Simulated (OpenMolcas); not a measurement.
# Rh²⁺ among point charges: CASSCF and CASPT2 levels and susceptibility

Aim: the splitting of the states of Rh²⁺ in the field of 3 point charges, its lowest levels with spin-orbit coupling and its magnetic susceptibility.

The numbers are computed with OpenMolcas 26.06 (state-averaged CASSCF and CASPT2, spin-orbit coupling by RASSI with atomic mean-field integrals), except any that are marked as measured or tabulated.

**1. What is computed**

```
Species                           : Rh²⁺ (rhodium, Z = 45, 43 electrons)
Basis                             : ANO-RCC-VDZP [6s5p3d1f], 43 functions
Scalar Hamiltonian                : DKH2, point nucleus
Inactive shells                   : 1s 2s 2p 3s 3p 3d 4s 4p
Active space                      : 7 electrons in 5 orbitals (4d)
Some configurations of this space : 4d⁷
Orbitals                          : optimised for each spin and parity, averaged over all roots
```

The outer shells:

4d7
```
4d [↑↓][↑↓][↑ ][↑ ][↑ ]
```

The ion sits among 3 point charges of -3 e arranged as a planar triangle (D3h), 2.15 Å from the ion.

Each step is its own input file, run in one work folder so that later steps find the files of earlier ones. Labels, J, g values, rates, χT and fits are worked out afterwards by a script from the matrices that RASSI stores.

**2. Basis and integrals**

File a.inp:

```
&GATEWAY
Coord
1

Rh 0.0 0.0 0.0
Basis=ANO-RCC-VDZP
Group=NoSym
NoMove
AngMom=0.0 0.0 0.0
AMFI
XField
3 Angstrom 0
2.150000 0.000000 0.000000 -3.000000
-1.075000 1.861955 0.000000 -3.000000
-1.075000 -1.861955 0.000000 -3.000000
&SEWARD
```

Run with:

```sh
OMP_NUM_THREADS=1 MOLCAS_MEM=1689 MOLCAS_PROJECT=a pymolcas a.inp > a.log
```

The program printed:

```text
Basis set label: RH.ANO-RCC...6S5P3D1F.

      Electronic valence basis set:
      ------------------
      Associated Effective Charge  45.000000 au
      Associated Actual Charge     45.000000 au
      Nuclear Model: Point charge

      Shell  nPrim  nBasis  Cartesian Spherical Contaminant
         s      21       6        X
         p      18       5        X
         d      13       3                 X
         f       6       1                 X
                  Relativistic Douglas-Kroll-Hess integrals:
                    - DKH order of Hamiltonian: 2
                    - DKH order of Properties : 0
                  Atomic mean-field integrals
```

**3. CASSCF: quartets, 10 roots**

File a.inp:

```
&RASSCF
FileOrb=start.orb
Symmetry=1
Spin=4
nActEl=7 0 0
Inactive=18
Ras2=5
CIRoot=10 10 1
SDav=10
CIMx=300
Iter=120 100
PrWF=0.3
OrbListing=Nothing
MaxOrb=0
>>> COPY $Project.JobIph JOB001
```

Run with:

```sh
OMP_NUM_THREADS=1 MOLCAS_MEM=1689 MOLCAS_PROJECT=a pymolcas a.inp > a.log
```

start.orb holds the contracted functions of the basis, ordered by shell, or the orbitals of the step before.

The program printed (excerpt; [...] marks lines left out):

```text
[...]
      Number of active orbitals                  5
[...]
      Spin quantum number                      1.5
[...]
      Active orbitals                            5
[...]
      Number of CSFs                            10
      Number of root(s) required                10
[...]
      Convergence after 12 iterations
[...]
      Natural orbitals and occupation numbers for root  1
      sym 1:   1.032233   1.967767   1.000000   1.032233   1.967767
      Natural orbitals and occupation numbers for root  2
      sym 1:   1.032233   1.032233   1.967767   1.967767   1.000000
      Natural orbitals and occupation numbers for root  3
      sym 1:   1.017866   1.982134   1.017866   1.982134   1.000000
::    RASSCF root number  1 Total energy:  -4784.18039136
::    RASSCF root number  2 Total energy:  -4784.18039136
::    RASSCF root number  3 Total energy:  -4784.15956539
[...]
::    RASSCF root number  7 Total energy:  -4784.09917128
::    RASSCF root number  8 Total energy:  -4784.06803194
::    RASSCF root number  9 Total energy:  -4784.06803194
::    RASSCF root number 10 Total energy:  -4783.97823051
```

**4. Reference wave functions, doublets, 40 roots**

File a.inp:

```
&RASSCF
FileOrb=start.orb
Symmetry=1
Spin=2
nActEl=7 0 0
Inactive=18
Ras2=5
CIRoot=40 40 1
SDav=40
CIMx=300
Iter=120 100
PrWF=0.3
OrbListing=Nothing
MaxOrb=0
>>> COPY $Project.JobIph JOB002
```

The program printed (excerpt; [...] marks lines left out):

```text
[...]
      Number of active orbitals                  5
[...]
      Spin quantum number                      0.5
[...]
      Active orbitals                            5
[...]
      Number of CSFs                            40
      Number of root(s) required                40
[...]
      Convergence after  8 iterations
[...]
      Natural orbitals and occupation numbers for root  1
      sym 1:   1.099177   1.850298   1.854250   0.225601   1.970674
      Natural orbitals and occupation numbers for root  2
      sym 1:   0.225620   1.854250   1.850298   1.099138   1.970694
      Natural orbitals and occupation numbers for root  3
      sym 1:   1.012454   1.500012   1.999994   0.987579   1.499961
::    RASSCF root number  1 Total energy:  -4784.12724675
::    RASSCF root number  2 Total energy:  -4784.12724674
::    RASSCF root number  3 Total energy:  -4784.12296220
[...]
::    RASSCF root number 27 Total energy:  -4784.00820342
::    RASSCF root number 28 Total energy:  -4784.00820342
::    RASSCF root number 29 Total energy:  -4783.98826188
::    RASSCF root number 30 Total energy:  -4783.98723018
```

**5. RASSI: spin-orbit coupling between the states**

File a.inp:

```
&RASSI
NrOfJobIphs=2 10 40
1 2 3 4 5 6 7 8 9 10
1 2 3 4 5 6 7 8 9 10 11 12 13 14 15 16 17 18 19 20 21 22 23 24 25 26 27
28 29 30 31 32 33 34 35 36 37 38 39 40
IphNames
JOB001
JOB002
EJob
SpinOrbit
DIPRint=1.0
SOCoupling=1000.0
Subsets=2
Property=9
'ANGMOM' 1 'ANGMOM' 2 'ANGMOM' 3 'MLTPL  1' 1 'MLTPL  1' 2 'MLTPL  1' 3
'AMFI' 1 'AMFI' 2 'AMFI' 3
SOProperty=3
'ANGMOM' 1 'ANGMOM' 2 'ANGMOM' 3
```

Run with:

```sh
OMP_NUM_THREADS=1 MOLCAS_MEM=1689 MOLCAS_PROJECT=a pymolcas a.inp > a.log
```

The program printed:

```text
SPIN-FREE ENERGIES:
  (Shifted by EMIN (a.u.) =      -4784.1803913611)

 SF State       Relative EMIN(au)   Rel lowest level(eV)    D:o, cm**(-1)      L_eff

     1             0.0000000000        0.0000000000              0.0000         2.4
     2             0.0000000000        0.0000000000              0.0000         2.4
     3             0.0208259719        0.5667035660           4570.7725         2.7
     4             0.0428059673        1.1648097103           9394.8239         2.9
     5             0.0428059690        1.1648097568           9394.8243         2.9
    11             0.0531446127        1.4461385822          11663.8943         3.4
    12             0.0531446176        1.4461387167          11663.8954         3.4
    13             0.0574291572        1.5627269787          12604.2431         4.9
    14             0.0574291572        1.5627269787          12604.2431         4.9
    15             0.0701660322        1.9093150030          15399.6640         4.0
    16             0.0704473342        1.9169696198          15461.4027         4.0
    17             0.0737691486        2.0073607953          16190.4567         2.0
    18             0.0737691486        2.0073607953          16190.4567         2.0
    19             0.0794475355        2.1618775748          17436.7186         4.2
    20             0.0794475355        2.1618775748          17436.7186         4.2
     6             0.0809709756        2.2033324921          17771.0750         2.9
     7             0.0812200772        2.2101108910          17825.7465         2.9
    21             0.0909340260        2.4744409057          19957.7118         1.7
    22             0.0924739343        2.5163439447          20295.6826         3.8
    23             0.0924739350        2.5163439626          20295.6828         3.8
    24             0.1025130645        2.7895225931          22499.0170         2.8
     8             0.1123594206        3.0574555916          24660.0424         1.8
     9             0.1123594251        3.0574557136          24660.0434         1.8
    25             0.1183220720        3.2197076019          25968.6931         4.6
    26             0.1183220720        3.2197076019          25968.6931         4.6
    27             0.1224801896        3.3328557471          26881.2945         3.1
    28             0.1224801918        3.3328558064          26881.2949         3.1
    29             0.1290876955        3.5126551413          28331.4744         3.1
    30             0.1407241366        3.8292988358          30885.3780         4.0
    31             0.1509907072        4.1086664525          33138.6298         4.3
    32             0.1514308031        4.1206420716          33235.2197         4.3
    33             0.1608007443        4.3756111612          35291.6841         3.6
    34             0.1608007482        4.3756112679          35291.6849         3.6
    35             0.1663970195        4.5278935667          36519.9245         2.2
    36             0.1663970240        4.5278936893          36519.9255         2.2
    37             0.1721879375        4.6854724750          37790.8841         4.4
    38             0.1721879375        4.6854724750          37790.8841         4.4
    39             0.1921294786        5.2281094505          42167.5465         3.6
    40             0.1931611798        5.2561834714          42393.9787         3.6
    10             0.2021608491        5.5010769481          44369.1778         1.3
Eigenvalues of complex Hamiltonian:
   -----------------------------------
  (Shifted by EMIN (a.u.) =      -4784.1803913611)

 SO State       Relative EMIN(au)   Rel lowest level(eV)    D:o, cm**(-1)     J-value

     1            -0.0040978335        0.0000000000              0.0000         2.6
     2            -0.0040978335        0.0000000000              0.0000         2.6
     3            -0.0039602228        0.0037445769             30.2020         3.2
     4            -0.0039602228        0.0037445769             30.2020         3.2
     5            -0.0021646965        0.0526033371            424.2745         3.4
     6            -0.0021646965        0.0526033371            424.2745         3.4
     7             0.0016693109        0.1569319937           1265.7419         2.7
     8             0.0016693109        0.1569319937           1265.7419         2.7
     9             0.0207389398        0.6758430312           5451.0417         2.7
    10             0.0207389398        0.6758430312           5451.0417         2.7
    11             0.0213917030        0.6936056231           5594.3066         2.6
    12             0.0213917030        0.6936056231           5594.3066         2.6
    13             0.0347192445        1.0562665031           8519.3639         2.7
    14             0.0347192445        1.0562665031           8519.3639         2.7
    15             0.0393100026        1.1811873942           9526.9188         2.9
    16             0.0393100026        1.1811873942           9526.9188         2.9
    17             0.0435993231        1.2979057517          10468.3159         2.8
    18             0.0435993231        1.2979057517          10468.3159         2.8
    19             0.0471519988        1.3945789809          11248.0380         2.9
    20             0.0471519988        1.3945789809          11248.0380         2.9
    21             0.0479382495        1.4159739529          11420.6001         2.5
    22             0.0479382495        1.4159739529          11420.6001         2.5
    23             0.0545412456        1.5956506294          12869.7903         1.8
    24             0.0545412456        1.5956506294          12869.7903         1.8
    25             0.0564551699        1.6477311638          13289.8481         2.0
    26             0.0564551699        1.6477311638          13289.8481         2.0
    27             0.0564815315        1.6484484976          13295.6338         3.3
    28             0.0564815315        1.6484484976          13295.6338         3.3
    29             0.0681435748        1.9657888641          15855.1565         2.0
    30             0.0681435748        1.9657888641          15855.1565         2.0
    31             0.0684543851        1.9742464433          15923.3714         1.6
    32             0.0684543851        1.9742464433          15923.3714         1.6
    33             0.0688424306        1.9848056979          16008.5376         2.9
    34             0.0688424306        1.9848056979          16008.5376         2.9
    35             0.0707357703        2.0363260965          16424.0776         2.6
    36             0.0707357703        2.0363260965          16424.0776         2.6
    37             0.0775011402        2.2204211912          17908.9047         2.2
    38             0.0775011402        2.2204211912          17908.9047         2.2
    39             0.0813022961        2.3238559105          18743.1620         2.1
    40             0.0813022961        2.3238559105          18743.1620         2.1
    41             0.0838892883        2.3942515562          19310.9411         1.9
Weights of the five most important spin-orbit-free states for each spin-orbit state.

 SO State  Total energy (au)           Spin-free states, spin, and weights
 -------------------------------------------------------------------------------------------------------
    1        -0.004098       2 1.5  0.4893    1 1.5  0.4893    5 1.5  0.0055    4 1.5  0.0055   11 0.5  0.0044
    2        -0.004098       2 1.5  0.4893    1 1.5  0.4893    5 1.5  0.0055    4 1.5  0.0055   11 0.5  0.0044
    3        -0.003960       2 1.5  0.4688    1 1.5  0.4688    3 1.5  0.0299   18 0.5  0.0065   17 0.5  0.0065
    4        -0.003960       2 1.5  0.4688    1 1.5  0.4688    3 1.5  0.0299   18 0.5  0.0065   17 0.5  0.0065
    5        -0.002165       1 1.5  0.4545    2 1.5  0.4545    3 1.5  0.0734   18 0.5  0.0035   17 0.5  0.0035
    6        -0.002165       1 1.5  0.4545    2 1.5  0.4545    3 1.5  0.0734   18 0.5  0.0035   17 0.5  0.0035
    7         0.001669       1 1.5  0.4860    2 1.5  0.4860    3 1.5  0.0208   21 0.5  0.0040   29 0.5  0.0012
    8         0.001669       1 1.5  0.4860    2 1.5  0.4860    3 1.5  0.0208   21 0.5  0.0040   29 0.5  0.0012
    9         0.020739       3 1.5  0.9567    1 1.5  0.0130    2 1.5  0.0130   17 0.5  0.0061   18 0.5  0.0061
   10         0.020739       3 1.5  0.9567    1 1.5  0.0130    2 1.5  0.0130   17 0.5  0.0061   18 0.5  0.0061
   11         0.021392       3 1.5  0.8865    2 1.5  0.0465    1 1.5  0.0465   24 0.5  0.0136   17 0.5  0.0015
   12         0.021392       3 1.5  0.8865    2 1.5  0.0465    1 1.5  0.0465   24 0.5  0.0136   17 0.5  0.0015
```

These steps: 11 s of run time, 1 thread of Arm Neoverse V2, shared host.

States without spin-orbit coupling:

| state | degeneracy | E (cm-1) | free-ion L (%) |
| --- | --- | --- | --- |
| 4E | 2 | 0 | F (65) |
| 4A2 | 1 | 4571 | F (88) |
| 4E | 2 | 9395 | F (100) |
| 2E | 2 | 11664 | F (32) |
| 2E | 2 | 12604 | H (100) |
| 2A2 | 1 | 15400 | G (52) |
| 2A1 | 1 | 15461 | G (52) |
| 2E | 2 | 16190 | D (46) |
| 2E | 2 | 17437 | G (72) |
| 4A1 | 1 | 17771 | F (100) |
| 4A2 | 1 | 17826 | F (100) |
| 2A2 | 1 | 19958 | P (80) |
| 2E | 2 | 20296 | G (56) |
| 2A1 | 1 | 22499 | D (60) |
| 4E | 2 | 24660 | P (65) |
| 2E | 2 | 25969 | H (72) |
| 2E | 2 | 26881 | G (49) |
| 2A1 | 1 | 28331 | G (54) |
| 2A2 | 1 | 30885 | H (62) |
| 2A1 | 1 | 33139 | H (47) |
| 2A2 | 1 | 33235 | H (47) |
| 2E | 2 | 35292 | G (33) |
| 2E | 2 | 36520 | D (55) |
| 2E | 2 | 37791 | H (73) |

With spin-orbit coupling:

| E (cm-1) | Degeneracy | Label | 2S+1 | g |
| --- | --- | --- | --- | --- |
| 0.0 | 2 | E1/2 | 4 | 0.00 0.00 7.96 |
| 30.2 | 2 | E3/2 | 4 | 0.00 0.00 4.02 |
| 424.3 | 2 | E1/2 | 4 | 0.39 3.43 3.43 |
| 1266 | 2 | E1/2 | 4 | 2.22 2.22 3.60 |
| 5451 | 2 | E3/2 | 4 | 0.00 0.00 5.92 |
| 5594 | 2 | E1/2 | 4 | 1.99 2.87 2.87 |
| 8519 | 2 | E1/2 | 4 | 0.01 0.01 9.82 |
| 9527 | 2 | E1/2 | 4 | 0.01 0.01 5.88 |
| 10468 | 2 | E3/2 | 4 | 0.00 0.00 1.98 |
| 11248 | 2 | E3/2 | 2 | 0.00 0.00 1.99 |
| 11421 | 2 | E1/2 | 4 | 0.02 0.02 2.02 |
| 12870 | 2 | E1/2 | 2 | 0.00 0.00 11.83 |
| 13290 | 2 | E3/2 | 2 | 0.00 0.00 8.35 |
| 13296 | 2 | E1/2 | 2 | 0.08 0.08 5.57 |
| 15855 | 2 | E3/2 | 2 | 0.00 0.00 3.61 |
| 15923 | 2 | E3/2 | 4 | 0.00 0.00 10.78 |
| 16009 | 2 | E1/2 | 2 | 0.03 0.03 7.29 |
| 16424 | 2 | E1/2 | 2 | 0.10 0.10 4.25 |
| 17909 | 2 | E1/2 | 4 | 0.11 0.11 7.80 |
| 18743 | 2 | E1/2 | 2 | 0.12 0.78 0.78 |
| 19311 | 2 | E1/2 | 4 | 0.00 0.00 3.93 |
| 19636 | 2 | E1/2 | 2 | 0.07 0.07 6.56 |
| 19677 | 2 | E3/2 | 2 | 0.00 0.00 10.15 |
| 19735 | 2 | E1/2 | 2 | 0.82 1.73 1.73 |

The table of states holds 24 of 33 computed; the rest, higher up, is left out. Labels of spin-orbit levels are those of the rotation subgroup (D3 for D3h). Principal g values are given for doublets only; a zero marks a field direction without first-order Zeeman splitting.

Powder χT (cm³ K/mol): 2.08 at 2 K, 2.23 at 5 K, 2.44 at 10 K, 2.63 at 20 K, 2.64 at 50 K, 2.67 at 100 K, 2.75 at 150 K, 2.81 at 200 K, 2.87 at 250 K, 2.90 at 300 K.

**6. CASPT2: IPEA 0.25, imaginary shift 0.1 (closed shells correlated: 4s 4p)**

File a.inp:

```
>>> COPY JOB001 $Project.JobIph
&CASPT2
Multistate=10 1 2 3 4 5 6 7 8 9 10
NoMult
Frozen=14
IPEA=0.25
Imaginary=0.1
MaxIter=60
WThr=0.0 0.3 0.05
PrWF=0.5
NoMix
>>> COPY JOB002 $Project.JobIph
&CASPT2
Multistate=40 1 2 3 4 5 6 7 8 9 10 11 12 13 14 15 16 17 18 19 20 21 22
23 24 25 26 27 28 29 30 31 32 33 34 35 36 37 38 39 40
NoMult
Frozen=14
IPEA=0.25
Imaginary=0.1
MaxIter=60
WThr=0.0 0.3 0.05
PrWF=0.5
NoMix
```

The program printed (excerpt; [...] marks lines left out):

```text
[...]
      Active orbitals                            5
[...]
      E2 (Variational):          -0.3441477266
      Total energy:           -4784.5245390877
[...]
::    CASPT2 Root  1     Total energy:  -4784.52453909
::    CASPT2 Root  2     Total energy:  -4784.52453931
[...]
::    CASPT2 Root 27     Total energy:  -4784.35495385
::    CASPT2 Root 28     Total energy:  -4784.35493030
::    CASPT2 Root 29     Total energy:  -4784.33582357
::    CASPT2 Root 30     Total energy:  -4784.33515409
```

Time for this run: 4.4 s (1 thread of Arm Neoverse V2, shared host).

SS-CASPT2: lowest energy less the reference's lowest, -0.3441 hartree; reference weights 0.915 to 0.929.

Spin-free states, with their symmetry labels:

| state | degeneracy | E (cm-1) | free-ion L (%) |
| --- | --- | --- | --- |
| 4E | 2 | 0 | F (65) |
| 4A2 | 1 | 7110 | F (88) |
| 2E | 2 | 9904 | F (32) |
| 4E | 2 | 10516 | F (100) |
| 2E | 2 | 11735 | H (100) |
| 2E | 2 | 13430 | D (46) |
| 2A2 | 1 | 14108 | G (52) |
| 2A1 | 1 | 14143 | G (52) |
| 2E | 2 | 18689 | G (56) |
| 2E | 2 | 18795 | G (72) |
| 2A2 | 1 | 19304 | P (80) |
| 4A1 | 1 | 20106 | F (100) |
| 4A2 | 1 | 20153 | F (100) |
| 2A1 | 1 | 22421 | D (60) |
| 2E | 2 | 25375 | H (72) |
| 4E | 2 | 25380 | P (65) |
| 2E | 2 | 25698 | G (49) |
| 2A1 | 1 | 27034 | G (54) |
| 2A2 | 1 | 29298 | H (62) |
| 2A1 | 1 | 33903 | H (47) |
| 2A2 | 1 | 33961 | H (47) |
| 2E | 2 | 35359 | G (33) |
| 2E | 2 | 36126 | D (55) |
| 2E | 2 | 37222 | H (73) |

With spin-orbit coupling:

```
E (cm-1)  Degeneracy  Label  2S+1                g
       0           2   E1/2     4   0.00 0.00 7.95
      34           2   E3/2     4   0.00 0.00 3.99
     530           2   E1/2     4   0.18 2.33 2.33
    1310           2   E1/2     4   1.47 1.47 3.82
    7810           2   E3/2     4   0.00 0.00 5.85
    7910           2   E1/2     4   1.98 3.22 3.22
    9510           2   E3/2     2   0.00 0.00 2.07
    9540           2   E1/2     4   0.02 0.02 9.76
   10470           2   E1/2     4   0.02 0.02 5.75
   11310           2   E3/2     4   0.00 0.00 2.29
   11750           2   E1/2     2   0.05 0.05 5.75
   12010           2   E1/2     2  0.00 0.00 11.83
   12350           2   E1/2     4   0.07 0.07 1.88
   12730           2   E3/2     2   0.00 0.00 8.01
   13540           2   E3/2     2   0.00 0.00 3.61
   15120           2   E1/2     2   0.01 0.01 4.21
   15460           2   E1/2     2   0.10 0.10 7.78
   16360           2   E1/2     2   0.12 0.53 0.53
   17760           2   E3/2     4  0.00 0.00 11.06
   18340           2   E1/2     2   0.12 1.45 1.45
   19440           2   E1/2     2   0.06 0.06 6.94
   19490           2   E1/2     2   1.91 2.36 2.36
   20840           2   E3/2     2   0.00 0.00 3.94
   21160           2   E1/2     4   0.22 0.22 7.00
```

Powder χT (cm³ K/mol): 2.06 at 2 K, 2.18 at 5 K, 2.37 at 10 K, 2.55 at 20 K, 2.54 at 50 K, 2.53 at 100 K, 2.58 at 150 K, 2.63 at 200 K, 2.67 at 250 K, 2.70 at 300 K.

**7. The methods side by side**

A. CASSCF
B. SS-CASPT2, IPEA 0.25, imaginary shift 0.1 (closed shells correlated: 4s 4p)

| method | ground state | first state of that spin (cm-1) | first gap with spin-orbit (cm-1) | χT at 300 K |
| --- | --- | --- | --- | --- |
| A | 4E | 4A2 4571 | 30.2 | 2.90 |
| B | 4E | 4A2 7110 | 33.7 | 2.70 |

**8. Summary of results**

| quantity | value |
| --- | --- |
| method | SS-CASPT2, IPEA 0.25, imaginary shift 0.1 (closed shells correlated: 4s 4p) |
| spin-free ground state | 4E, 2-fold in its orbital part |
| first state of the same spin within the active space | 4A2 at 7110 cm⁻¹ |
| lowest level | 2-fold E1/2, g = 0.00, 0.00, 7.95 |
| next level | 33.7 cm⁻¹ |
| χT at 300 K | 2.70 cm³ K/mol |
| effective moment at 300 K | 4.65 μB |

Cost by method:

| method | time of its own steps | time with the reference |
| --- | --- | --- |
| A. CASSCF | 11 s | 11 s |
| B. SS-CASPT2, IPEA 0.25, imaginary shift 0.1, +4s 4p | 4.4 s | 16 s |

Times are of one thread on a shared host.

**Reading.** The spin-free ground state (4E) comes to 65 % from free-ion F terms and keeps the highest spin of the shell. χT at 300 K is 2.70, against 1.88 cm³ K/mol for the spin alone, so orbital moment adds to it. An active space of the d shell alone favours high spin; real ions in strong fields can be low spin. CASPT2 does not keep the components of a term degenerate, and the means are used. The field of point charges can differ much from that of real complexes. With metal d orbitals alone active, the gaps between spin states are rough; where two lie within a few thousand cm-1, their order is open. This is an electrostatic model: the charges have no orbitals.
